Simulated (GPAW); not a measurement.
## Tl: relaxation of the atoms with PBEsol+D4

Slab: Tl, a slab with vacuum.

```xyz
4
Lattice="3.5621 0.0000 0.0000 -1.7811 3.0849 0.0000 0.0000 0.0000 23.2404" Properties=species:S:1:pos:R:3 pbc="T T T"
Tl    1.7811    1.0283    7.5000
Tl    0.0000    2.0566   10.2785
Tl    1.7811    1.0283   12.9619
Tl    0.0000    2.0566   15.7404
```

The cell isn't the ideal one: the (0 0 1) slab of Tl, cut from the database cell, not relaxed.

```json
{"Program": "GPAW 26.7.0", "Task": "relaxation of the atoms", "Functional": "PBEsol", "Dispersion": "D4", "Potentials or basis": "PAW data sets generated in the run's folder for this functional", "Cutoff": "450 eV", "Basis": "pw", "k mesh": "9 × 9 × 1", "Occupations": "fermi-dirac, width 0.05 eV", "Spin": "no spin polarisation", "Maxiter": "150", "Dipole layer": "yes", "Optimizer": "FIRE", "Fmax": "0.02 eV/Å", "Max steps": "60"}
```

```
Energy gained by relaxing       : 14.1 meV/atom
Ionic steps                     : 15
Band gap on the k mesh          : none (metal or under the smearing width)
Dispersion energy per atom      : -0.156 eV
Dipole across the slab          : 0.00 e·Å
Work function of the upper face : 3.64 eV
Work function of the lower face : 3.59 eV
```

Step by step:
| step | energy change (eV) | largest force (eV/Å) |
| --- | --- | --- |
| 1 | 0.0000 | 0.2681 |
| 2 | -0.0008 | 0.2688 |
| 3 | -0.0023 | 0.2693 |
| 4 | -0.0046 | 0.2697 |
| 5 | -0.0075 | 0.2689 |
| 6 | -0.0110 | 0.2686 |
| 7 | -0.0149 | 0.2685 |
| 8 | -0.0192 | 0.2685 |
| 9 | -0.0241 | 0.2684 |
| 10 | -0.0298 | 0.2680 |
| 11 | -0.0358 | 0.2675 |
| 12 | -0.0422 | 0.2659 |
| 13 | -0.0483 | 0.2636 |
| 14 | -0.0535 | 0.2605 |
| 15 | -0.0565 | 0.2569 |

Final structure:
```
Tl
1.0
     3.56210    0.00000    0.00000
    -1.78105    3.08487    0.00000
     0.00000    0.00000   23.24042
Tl
4
Direct
  0.66667 0.33333 0.32271
  0.33333 0.66667 0.44227
  0.66667 0.33333 0.55132
  0.33333 0.66667 0.66332
```

Levels at points of the mesh, in eV from the Fermi level:
```
           k point  band 24  band 25  band 26  band 27  band 28  band 29
(0.00, 0.00, 0.00)    -5.49    -1.81     0.51     2.68     3.71     3.79
```

Wall time 16 min on 1 thread of Intel(R) Xeon(R) Platinum 8259CL CPU @ 2.50GHz (Skylake/Cascade Lake), with other jobs on the host, peak memory 0.25 GiB.

Caveat: the cutoff is short for stress and forces, so pressures can be off by a GPa or more; the real-space grid changes only in steps as the cell moves. The run has no spin-orbit coupling, so splittings on Tl are missing.
